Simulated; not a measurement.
# An interface of GaP on GaAs, part 2 of 2

Aim: for GaAs, strain GaP to the base's plane, then build the interface, and read its line-up and energy.

DFT r2SCAN, scalar-relativistic, plane waves, PAW.

### Step 7. Relaxing the stack

The input, input.yaml:

```yaml
crystal:
  lattice:
    - [4.0067550299, 0.0, 0.0]
    - [-2.003377515, 3.4699516426, 0.0]
    - [12.0202650897, -6.9399032853, 19.110663482]
  atoms:
    - { symbol: As, position: [0.947673193, 0.052326807, 0.0261634035] }
    - { symbol: Ga, position: [0.1954129051, -0.1954129051, 0.0689602141] }
    - { symbol: As, position: [0.9386320415, 0.0613679585, 0.1973506459] }
    - { symbol: Ga, position: [0.1863717536, -0.1863717536, 0.2401474565] }
    - { symbol: As, position: [0.9295908899, 0.0704091101, 0.3685378884] }
    - { symbol: Ga, position: [0.177330602, -0.177330602, 0.411334699] }
    - { symbol: P, position: [0.9252674332, 0.0747325668, 0.5373662834] }
    - { symbol: Ga, position: [0.1816540587, -0.1816540587, 0.5758396373] }
    - { symbol: P, position: [0.9343085848, 0.0656914152, 0.6995123743] }
    - { symbol: Ga, position: [0.1906952103, -0.1906952103, 0.7379857282] }
    - { symbol: P, position: [0.9433497363, 0.0566502637, 0.8616584652] }
    - { symbol: Ga, position: [0.1997363618, -0.1997363618, 0.9001318191] }
basis:
  ecutwfc: 500
kpoints:
  mp_grid: { grid: [9, 9, 2] }
hamiltonian:
  xc: r2scan
scf:
  occupations: { method: gaussian, width: 0.02 }
output:
  forces: true
  stress: true
  eigenvalues: true
  populations: true
  write_density: true
  write_potential: true
  elf: true
  volumetric_format: npy
relax:
  adjacent_minimum: "off"
  f_tol: 0.02
  max_steps: 70
  cell: { fix: [a, b, gamma], stress_tol: 0.15 }
```

Command:

```bash
$ dft run input.yaml --threads 2 --pin off --max-ram 5120MiB --backend cpu --events-out ev --progress --plain --runs-dir out
```

Output:

```text
Warning: crystal.symmetry: narrowed to the stabiliser of the k-point mesh — unitary ops 6 → 2; excluded 4 operations that carry a point of the 9×9×2 mesh (shift [0, 0, 0]) off the mesh (the run samples exactly the mesh kpoints.mp_grid names, as under crystal.symmetry.detect: false, and its converged state has the mesh's symmetry, not the crystal's; ε∞, the Born charges and the force constants of a linear response (`dielectric:` by the response, `phonons.method: dfpt`) are averaged over those of the crystal's operations that the state keeps within a tolerance, where `mesh_tensors`, `unaveraged_element` or `gamma_mean_max_change_ev_ang2` stands beside them; a row that `dielectric.field_direction` solves alone is averaged likewise, with nothing beside; a Γ-centred mesh of equal divisions is mapped onto itself by every operation and keeps the whole group, as does a half-shifted one under kpoints.further_shifts: images)
Warning: RAYON_NUM_THREADS=2 ignored (pool sized by the plan → 2); use --threads N
Engine: dft, x86_64-unknown-linux-gnu
Pseudopotentials: kind: paw
Pseudopotential: As, paw, valence charge 15, recommended cutoff 500 eV (meta_gga), As.paw
Pseudopotential: Ga, paw, valence charge 13, recommended cutoff 500 eV (meta_gga), Ga.paw
Pseudopotential: P, paw, valence charge 5, recommended cutoff 500 eV (meta_gga), P.paw
Functional definition: r2SCAN
  parameter k0 = 0.174
  parameter k1 = 0.065
  parameter a1 = 4.9479
  exchange = r2scan_x(k0 = k0, k1 = k1, a1 = a1)
  correlation = r2scan_c
Crystal: 12 atoms, lattice volume = 265.700 Å³
Basis set: ecut = 500 eV, 6819 PW (Γ), exchange–correlation on 120×120×720 points (64 copies of the dense FFT grid, shifted against one another)
Bands: 83, of which v1, the nominal top of the filled ones, is band 69 counted from 1 (68 counted from 0)
Symmetry: 2 space group operations
k-points: 50 of 162 (time reversal used)
Non-local potential: As, projectors of the file, l = 0: 2, l = 1: 2, l = 2: 3, l = 3: 1
Non-local potential: Ga, projectors of the file, l = 0: 2, l = 1: 2, l = 2: 3, l = 3: 1
Non-local potential: P, projectors of the file, l = 0: 2, l = 1: 2, l = 2: 2
PAW form: soft (Blöchl's): semilocal exchange-correlation on the pseudo side does not see the compensation charge
PAW frozen core: As, regenerated for the run's functional (the file was generated under x = pbe(κ = 0.804, μ = 0.2195149727645171), c = pbe(β = 0.06672455060314922))
PAW frozen core: Ga, regenerated for the run's functional (the file was generated under x = pbe(κ = 0.804, μ = 0.2195149727645171), c = pbe(β = 0.06672455060314922))
PAW frozen core: P, regenerated for the run's functional (the file was generated under x = pbe(κ = 0.804, μ = 0.2195149727645171), c = pbe(β = 0.06672455060314922))
PAW one-centre angular grid: As, 590 points (default); XC on 160 Gauss nodes
PAW one-centre angular grid: Ga, 590 points (default); XC on 160 Gauss nodes
PAW one-centre angular grid: P, 302 points (default); XC on 160 Gauss nodes
Initial density: superposition of atomic densities (neutral atoms: chi_scale 0, normalization atom), corrected by the library's trained network
Initial wavefunctions: pseudopotential atomic-orbital guess
Functional: x = r2scan, c = r2scan; τ floored in thin density (d = 2e-4 eV/Å³)
SCF iter   1: F=—  HF=-39618.445359 eV  |F-HF|=—  |Δ(HF+E_count)|=         —  Δρ=8.36e-3  dr2=1.22e-1  dr2_τ=2.99e-2  ethr=1.77e-3  ⟨swp⟩=6.9  Hψ=16195  notcnv=0  defer=13
preconditioner: auto → Resta (q_TF=auto, 2.446 Å⁻¹)  ε∞=3.6  [insulator: Δε(μ)=1.141 eV  Ē_g=14.821 eV  σ=0.020 eV  W_gap=1.00  n_scr=80 (ndim 8)  ℏωp=23.7 eV  f_vac=0.051  D(μ)=0.00/eV (n_scr^D=0)  ε∞_Penn≈3.6]
SCF iter   2: F=—  HF=-39618.484446 eV  |F-HF|=—  |Δ(HF+E_count)|=   3.91e-2  Δρ=2.04e-3  dr2=1.04e-2  dr2_τ=4.65e-4  ethr=8.86e-5  ⟨swp⟩=3.0  Hψ=8915  notcnv=0  defer=367
SCF iter   3: F=—  HF=-39618.481765 eV  |F-HF|=—  |Δ(HF+E_count)|=   2.68e-3  Δρ=1.85e-3  dr2=4.34e-3  dr2_τ=4.07e-5  ethr=7.55e-6  ⟨swp⟩=2.0  Hψ=6816  notcnv=0  defer=367
SCF iter   4: F=—  HF=-39618.482324 eV  |F-HF|=—  |Δ(HF+E_count)|=   5.60e-4  Δρ=2.47e-4  dr2=1.76e-4  dr2_τ=4.10e-6  ethr=3.14e-6  ⟨swp⟩=2.0  Hψ=4987  notcnv=0  defer=367
SCF iter   5: F=—  HF=-39618.482319 eV  |F-HF|=—  |Δ(HF+E_count)|=   5.39e-6  Δρ=8.76e-5  dr2=2.73e-5  dr2_τ=7.59e-7  ethr=1.28e-7  ⟨swp⟩=2.0  Hψ=7233  notcnv=0  defer=367
SCF iter   6: F=—  HF=-39618.482439 eV  |F-HF|=—  |Δ(HF+E_count)|=   1.20e-4  Δρ=4.01e-5  dr2=6.62e-6  dr2_τ=1.44e-7  ethr=1.98e-8  ⟨swp⟩=2.1  Hψ=7289  notcnv=0  defer=367
SCF iter   7: F=—  HF=-39618.482442 eV  |F-HF|=—  |Δ(HF+E_count)|=   2.85e-6  Δρ=1.23e-5  dr2=1.47e-6  dr2_τ=7.74e-9  ethr=4.80e-9  ⟨swp⟩=2.0  Hψ=6393  notcnv=0  defer=367
SCF iter   8: F=-39618.482442 eV  HF=-39618.482442 eV  |F-HF|=2.79e-8  |Δ(HF+E_count)|=   1.51e-7  Δρ=4.87e-6  dr2=6.80e-8  dr2_τ=3.39e-9  ethr=7.25e-11  ⟨swp⟩=17.8  Hψ=42440  notcnv=0
SCF 1 converged in 8 iterations: F = -39618.482442 eV  dr2 = 6.80e-8
relax step   1: F+E_penalty+E_count = -39618.48244186 eV  Δ(F+E_penalty+E_count) = +0.000e0 eV  max|allowed force component| = 3.500e-1 eV/Å  Δτ_max = 0.0000 Å  P = -2.242 GPa  Ω = 265.700 Å³  fix = [a, b, gamma]  reactions: a -3.388, b -3.388 GPa; gamma +1.956 GPa/rad  (8 SCF iters, dr2 threshold 1.00e-7 eV, accepted)
[... 13 lines left out ...]
relax step   2: F+E_penalty+E_count = -39618.49779955 eV  Δ(F+E_penalty+E_count) = -1.536e-2 eV  max|allowed force component| = 8.930e-2 eV/Å  Δτ_max = 0.0256 Å  P = -2.258 GPa  Ω = 265.696 Å³  energy of the carried Pulay correction = +9.610e-7 eV  fix = [a, b, gamma]  reactions: a -3.383, b -3.383 GPa; gamma +1.953 GPa/rad  (7 SCF iters, dr2 threshold 1.20e-6 eV, accepted)
[... 11 lines left out ...]
relax step   3: F+E_penalty+E_count = -39618.49844352 eV  Δ(F+E_penalty+E_count) = -6.440e-4 eV  max|allowed force component| = 1.975e-2 eV/Å  Δτ_max = 0.0057 Å  P = -2.258 GPa  Ω = 265.694 Å³  energy of the carried Pulay correction = +1.514e-6 eV  fix = [a, b, gamma]  reactions: a -3.387, b -3.387 GPa; gamma +1.955 GPa/rad  (6 SCF iters, dr2 threshold 4.98e-7 eV, accepted)
[... 10 lines left out ...]
relax step   4: F+E_penalty+E_count = -39618.49844204 eV  Δ(F+E_penalty+E_count) = +1.483e-6 eV  max|allowed force component| = 1.974e-2 eV/Å  Δτ_max = 0.0000 Å  P = -2.258 GPa  Ω = 265.694 Å³  fix = [a, b, gamma]  reactions: a -3.387, b -3.387 GPa; gamma +1.955 GPa/rad  stress off target by 8.18e-4 GPa on what of the cell is left free  SCF on the basis re-selected at this cell (its energy is not comparable with the rows above)  (5 SCF iters)
basis re-selected at this cell: Δ(F+E_penalty+E_count) = +1.483e-6 eV, ΔP = +0.000 GPa vs the last step (what re-selecting the basis moved, of the pressure what is left beyond the Pulay correction that the steps carried, after the strain that the cell walked since its last selection, with what the two solves' SCF thresholds leave and, on support functions, any second-order correction that the steps lacked; it is no measure of the basis error at this ecutwfc). This SCF's stress stands 8.18e-4 GPa from its target on what of the cell is left free (relax.cell.stress_tol is 1.50e-1 GPa) and its largest allowed force component is 1.97e-2 eV/Å (relax.f_tol is 2.00e-2 eV/Å): within both
SCF converged after 5 iterations
Free energy (F): -39618.498442 eV
Harris-Foulkes:  -39618.498442 eV  (|F-HF|=1.06e-9)
Internal energy: -39618.498442 eV  (E = F + TS)
E sigma→0 (E₀):  -39618.498442 eV
Fermi energy:    7.655391 eV
--- Per-component energies (eV) ---
  E_band       = -1253.187153
  E_kinetic    = 1205.832406
  E_local      = -22533.333324  (includes V_loc(G=0)·N_el)
  E_nonlocal   = 652.716847
  E_hartree    = 11050.647452
  E_xc         = -769.454085
  E_vxc        = -801.603207  (∫ρ·V_xc dr)
  E_paw        = -19296.779152  (= ΣΔE_a)
  E_vpaw       = -1918.539652  (= ΣTr[D̂ρ^β])
  E_aug_tail   = -0.000253  (compensation charges beyond the density's cutoff)
  E_vtau       = 40.442081  (kinetic-family band-sum trace: ∫τ·v_τ [+ j·A + Jᵃ·Aᵃ] dr)
  E_ewald      = -9919.565163
  E_core_change = -8.563169  (= ΣΔE_core)
  E_smearing   = -0.000000  (= −TS)
  E_closure    = 0.000000  (closes the sum)
  Σ components = -39618.498442   (vs F -39618.498442, Δ=0.00e0)
--- Forces (eV/Å), atoms counted from 1 ---
  atom   1  As     0.00000216    -0.00000125    -0.00929403
  atom   2  Ga    -0.00000309     0.00000178     0.00249288
  atom   3  As     0.00000329    -0.00000190     0.00587070
  atom   4  Ga    -0.00000318     0.00000184     0.00325751
  atom   5  As     0.00000292    -0.00000168     0.00370332
  atom   6  Ga    -0.00000224     0.00000129    -0.01253619
  atom   7  P     -0.00000273     0.00000158     0.01973900
  atom   8  Ga     0.00000471    -0.00000272    -0.00666435
  atom   9  P     -0.00000560     0.00000323    -0.00617045
  atom  10  Ga     0.00000558    -0.00000322    -0.00645995
  atom  11  P     -0.00000499     0.00000288    -0.01294189
  atom  12  Ga     0.00000307    -0.00000177     0.01900163
  max |Σ_I F_I| component: 1.81e-6 eV/Å
--- Stress (GPa, compression-positive) ---
       -3.387026       0.000213       0.000040
        0.000213      -3.386779      -0.000023
        0.000040      -0.000023       0.000814
  P = ⅓ Tr σ = -2.2577 GPa (-22.577 kbar)
--- Band table (eV; the first three rows and the last of 50) ---
  k-point 0: bands = ["-28.5732", "-28.5732", "-28.5732", "-28.5612", "-28.5612", "-28.5591", "-28.5577", "-28.5577", "-28.5461", "-28.5461", "-28.5242", "-28.5229", "-28.5229", "-28.5114", "-28.5113", "-8.2120", "-8.1706", "-8.1384", "-8.1384", "-8.1317", "-8.1032", "-8.1031", "-8.0770", "-8.0770", "-8.0692", "-8.0640", "-8.0640", "-8.0316", "-8.0239", "-8.0239", "-8.0009", "-8.0009", "-7.9990", "-7.9990", "-7.9930", "-7.9787", "-7.9787", "-7.9465", "-7.9465", "-7.9220", "-7.9220", "-7.9006", "-7.9006", "-7.8667", "-7.8667", "-5.8740", "-5.5138", "-5.4750", "-4.6118", "-4.5409", "-3.7813", "0.4102", "1.8035", "1.8079", "4.6204", "4.6301", "5.5711", "5.5711", "5.8670", "5.8671", "6.1343", "6.1344", "6.4601", "6.4601", "6.6756", "6.6756", "7.0926", "7.0926", "7.1078", "8.2030", "8.3560", "8.5258", "8.7093", "9.0971", "9.1620", "10.9497", "10.9498", "11.3732", "11.5095", "11.5096", "11.6160", "11.6160", "11.7389"]
[... 3 lines left out ...]
--- Relaxed structure (3 steps of the walk, 3 accepted, 1 SCFs on fresh bases) ---
  F+E_penalty+E_count = -39618.49844204 eV   max|allowed force component| = 1.974e-2 eV/Å   (the final SCF, on the basis selected at the relaxed cell)
  cell:  # Å, volume = 265.6941 Å³
    - [4.006755029870878, 3.41877347027809e-11, 8.59398588305731e-6]
    - [-2.0033775149558317, 3.4699516425974837, -8.593971562827798e-6]
    - [12.020306079524346, -6.93992695071847, 19.11025795209883]
  atoms:
    - { symbol: As, position: [0.9452607967292527, 0.054739203270747376, 0.027369345663182228] }
    - { symbol: Ga, position: [0.1931049207253319, -0.19310492072533195, 0.07011445620975297] }
    - { symbol: As, position: [0.9366164475034622, 0.06338355249653788, 0.19835814852241496] }
    - { symbol: Ga, position: [0.18425231939596642, -0.18425231939596654, 0.24120737790075136] }
    - { symbol: As, position: [0.9277675547653618, 0.07223244523463823, 0.36944937607820827] }
    - { symbol: Ga, position: [0.17497845661758527, -0.17497845661758527, 0.4125110463702806] }
    - { symbol: P, position: [0.9277620373306696, 0.07223796266933014, 0.5361186360208668] }
    - { symbol: Ga, position: [0.1839940647133005, -0.1839940647133005, 0.5746698678108029] }
    - { symbol: P, position: [0.9362491476740387, 0.06375085232596134, 0.6985418502519086] }
    - { symbol: Ga, position: [0.19276437101308108, -0.19276437101308042, 0.7369514885288836] }
    - { symbol: P, position: [0.9450615953396795, 0.05493840466031985, 0.8608022369080106] }
    - { symbol: Ga, position: [0.20221105839226983, -0.20221105839227005, 0.8988947846349383] }
--- Löwdin populations: 12 sites ---
  site symbol       q [e]
     0     As     15.0505
     1     Ga     12.9079
     2     As     15.0490
     3     Ga     12.9054
     4     As     15.0538
     5     Ga     12.9158
     6      P      5.0321
     7     Ga     12.9138
     8      P      5.0336
     9     Ga     12.9164
    10      P      5.0279
    11     Ga     12.9069
  spilling = 0.002080 (of n_electrons = 138.000000)
```

Wall time 3.1 min (2 threads of AMD EPYC 9R45 (Zen 5), shared host); peak memory 1.9 GiB.

The steps of the relaxation:

| step | energy from step 1 (eV/cell) | largest force component (eV/Å) | pressure (GPa) | volume (Å³) |
| --- | --- | --- | --- | --- |
| 1 | 0.0000 | 0.3500 | -2.24 | 265.70 |
| 2 | -0.0154 | 0.0893 | -2.26 | 265.70 |
| 3 | -0.0160 | 0.0197 | -2.26 | 265.69 |
| 4 | -0.0160 | 0.0197 | -2.26 | 265.69 |

Step 1 is the start. Step 4 repeats the geometry before it on a plane-wave basis chosen anew for that cell, so its energy need not be comparable with the rows above.

|  | before | after | change |
| --- | --- | --- | --- |
| a (Å) | 4.007 | 4.007 | 0.0 % |
| b (Å) | 4.007 | 4.007 | 0.0 % |
| c (Å) | 23.619 | 23.619 | 0.0 % |
| volume (Å³/atom) | 22.14 | 22.14 | 0.0 % |
| shortest distance (Å) | 2.363 | 2.362 | -0.1 % |
| space group (0.01 Å) | P3m1 | P3m1 | same |

Plane-averaged electrostatic potential energy of an electron across the stack, counted from the valence-band top:

(z (Å), V (eV)): (0.00, -0.98), (0.42, -1.86), (0.85, -5.24), (1.06, -6.27), (1.49, -4.14), (1.91, -1.09), (2.34, 2.22), (2.76, 2.41), (3.19, -0.58), (3.40, -1.25), (3.82, -2.65), (4.25, -6.00), (4.67, -4.77), (5.10, -1.73), (5.31, 0.03), (5.73, 2.67), (6.16, 1.70), (6.58, -1.04), (7.01, -2.00), (7.43, -5.48), (7.64, -6.23), (8.07, -3.79), (8.49, -0.75), (8.92, 2.35), (9.34, 2.00), (9.56, 0.09), (9.98, -6.25), (10.40, -9.88), (10.83, -7.06), (11.25, -3.38), (11.47, -1.86), (11.89, 1.67), (12.32, 2.48), (12.74, -1.05), (13.16, -7.35), (13.59, -9.85), (13.80, -8.47), (14.23, -4.31), (14.65, -1.21), (15.08, 2.11), (15.50, 2.16), (15.71, 0.57), (16.14, -5.70), (16.56, -9.91), (16.99, -7.64), (17.41, -3.70), (17.84, -0.43), (18.05, 1.40), (18.47, 2.70), (18.90, 0.28)

Per atom:

| atom | Löwdin electrons |
| --- | --- |
| As1 | 15.05 |
| Ga2 | 12.91 |
| As3 | 15.05 |
| Ga4 | 12.91 |
| As5 | 15.05 |
| Ga6 | 12.92 |
| P7 | 5.03 |
| Ga8 | 12.91 |
| P9 | 5.03 |
| Ga10 | 12.92 |
| P11 | 5.03 |
| Ga12 | 12.91 |

The Löwdin counts miss 0.29 of the 138 electrons, which the atomic orbitals do not span, so they are no charges.

Density in a lattice plane of the grid's cell (edges 4.01 and 23.62 Å, at 0.055 of the third edge), which holds As and P.

Ten even steps from ' ' (0.03 e/Å³) to '@' (17.18 e/Å³):
```
            
            
            
            
            
            
            
            
            
            
            
          ..
**        ..
            
            
@@        ##
            
            
..        --
::          
```
Columns run along the first of these edges and rows up along the second, over one cell in 6 and 20 even steps from the bottom left corner. Atoms in the plane (fractional): As at (0.95, 0.03), As at (0.94, 0.20), As at (0.93, 0.37), P at (0.93, 0.54), P at (0.94, 0.70), P at (0.95, 0.86).

ELF in the same plane.

Ten even steps from ' ' (0.00) to '@' (0.89):
```
======..  ..
@@==::==@@%%
  %%++::##++
##%%++    ::
##::::++%%%%
  @@==--@@..
@@@@++    ++
--::::==****
##%%::++@@..
@@%%==  ::%%
--::::::::::
%%++::++%%++
::**++..**++
****==    ::
##::::++##**
..##====##::
%%%%++    ++
--::::--====
**%%::++%%==
++**++  --**
```
Columns run along the first of these edges and rows up along the second, over one cell in 6 and 20 even steps from the bottom left corner. Atoms in the plane (fractional): As at (0.95, 0.03), As at (0.94, 0.20), As at (0.93, 0.37), P at (0.93, 0.54), P at (0.94, 0.70), P at (0.95, 0.86).

Both are smooth fields of the valence electrons: close to the nuclei they are not physical.

Maxima of ELF outside the ion cores: 0.92 on the P–Ga line, 0.9 Å from P; 0.80 on the As–Ga line, 1.1 Å from As.

### Step 8. Variant: xc pbesol, dispersion d4, ecutwfc left out

The input, input.yaml:

```yaml
crystal:
  lattice:
    - [4.0067550299, 0.0, 8.594e-06]
    - [-2.003377515, 3.4699516426, -8.594e-06]
    - [12.0203060795, -6.9399269507, 19.1102579521]
  atoms:
    - { symbol: As, position: [0.9452607967, 0.0547392033, 0.0273693457] }
    - { symbol: Ga, position: [0.1931049207, -0.1931049207, 0.0701144562] }
    - { symbol: As, position: [0.9366164475, 0.0633835525, 0.1983581485] }
    - { symbol: Ga, position: [0.1842523194, -0.1842523194, 0.2412073779] }
    - { symbol: As, position: [0.9277675548, 0.0722324452, 0.3694493761] }
    - { symbol: Ga, position: [0.1749784566, -0.1749784566, 0.4125110464] }
    - { symbol: P, position: [0.9277620373, 0.0722379627, 0.536118636] }
    - { symbol: Ga, position: [0.1839940647, -0.1839940647, 0.5746698678] }
    - { symbol: P, position: [0.9362491477, 0.0637508523, 0.6985418503] }
    - { symbol: Ga, position: [0.192764371, -0.192764371, 0.7369514885] }
    - { symbol: P, position: [0.9450615953, 0.0549384047, 0.8608022369] }
    - { symbol: Ga, position: [0.2022110584, -0.2022110584, 0.8988947846] }
kpoints:
  mp_grid: { grid: [9, 9, 2] }
hamiltonian:
  xc: pbesol
  dispersion: d4
scf:
  occupations: { method: gaussian, width: 0.02 }
output:
  forces: true
  eigenvalues: true
  stress: true
```

Command:

```bash
$ dft run input.yaml --threads 2 --pin off --max-ram 5120MiB --backend cpu --events-out ev --progress --plain --runs-dir out
```

Output (excerpt; [...] marks lines left out):

```text
Warning: the atoms were moved onto the symmetric positions of the space group found under crystal.symmetry.tolerance 1.0e-5 (fractional; no operation is sought that the atoms, as they stand in a round, miss by more than twice it, and no atom is moved by as much as it), and the run uses [...]
Warning: crystal.symmetry: narrowed to the stabiliser of the k-point mesh — unitary ops 6 → 2; excluded 4 operations that carry a point of the 9×9×2 mesh (shift [0, 0, 0]) off the mesh (the run samples exactly the mesh kpoints.mp_grid names, as under crystal.symmetry.detect: false, and [...]
Warning: RAYON_NUM_THREADS=2 ignored (pool sized by the plan → 2); use --threads N
[...]
[... 1 set-up line as earlier in the session ...]
[...]
E sigma→0 (E₀):  -39125.282634 eV
Fermi energy:    7.541732 eV
[...]
--- Forces (eV/Å), atoms counted from 1 ---
  atom   1  As    -0.00012633     0.00007294    -0.01011013
  atom   2  Ga     0.00012472    -0.00007201    -0.00036621
  atom   3  As    -0.00012334     0.00007121     0.00631469
  atom   4  Ga     0.00012132    -0.00007004     0.00352687
  atom   5  As    -0.00011262     0.00006502     0.00773919
  atom   6  Ga     0.00011525    -0.00006654     0.00366094
  atom   7  P     -0.00012635     0.00007295     0.03868601
  atom   8  Ga     0.00012664    -0.00007312    -0.02182737
[...]
--- Stress (GPa, compression-positive) ---
       -5.142256       0.000089       0.000717
        0.000089      -5.142153      -0.000414
        0.000717      -0.000414      -2.006887
  P = ⅓ Tr σ = -4.0971 GPa (-40.971 kbar)
--- Band table (eV; the first three rows and the last of 50) ---
[...]
```

Run time: 20 s. Hardware: 2 threads of AMD EPYC 9R45 (Zen 5), shared host; peak memory 1.1 GiB.

| run | ending | energy change | pressure (GPa) | gap (eV) | force (eV/Å) | cycles | time |
| --- | --- | --- | --- | --- | --- | --- | --- |
| step 7 | converged | - | -2.3 | 1.10 | 0.02 | - | 3.1 min |
| variant | converged | not comparable | -4.1 | 0.67 | 0.04 | 8 | 20 s |

After a change of functional the difference of the totals has no physical meaning; the pressure goes from -2.3 to -4.1 GPa and the gap on the mesh goes from 1.10 to 0.67 eV. The dispersion term and cutoff changed too.

The plane's vectors are held, so a pressure remains.

### Step 9. What the interface gives

Each bulk's band edges, known against its own mean potential, are placed by the mean potential in the middle of its layer.

| quantity | value |
| --- | --- |
| distance across the interface (one of the two) | 2.36 Å |
| slope of the mean potential in base and film | +0.011, -0.016 eV/Å |
| bulk gaps, base and strained film | 0.96 eV, 1.12 eV |
| valence band offset, film less base | -0.24 eV |
| conduction band offset, film less base | -0.08 eV |
| type of alignment | II (staggered) |
| excess energy, both interfaces | -0.01 J/m² |
| gap of the stack on the mesh | 1.10 eV |

### Step 10. Summary of results

This closing draws on all 2 parts.

```
                                quantity           value
strain of the film in the plane (xx, yy)  +4.0 %, +4.0 %
               strain energy of the film     37 meV/atom
     valence band offset, film less base        -0.24 eV
  conduction band offset, film less base        -0.08 eV
                       type of alignment  II (staggered)
          excess energy, both interfaces      -0.01 J/m²
            gap of the stack on the mesh         1.10 eV
```

The film's valence top lies 0.24 eV below the base's and its conduction bottom 0.08 eV below: type II (staggered). The conduction offset inherits the error of both semilocal gaps. The excess energy is about zero within the accuracy of these runs.
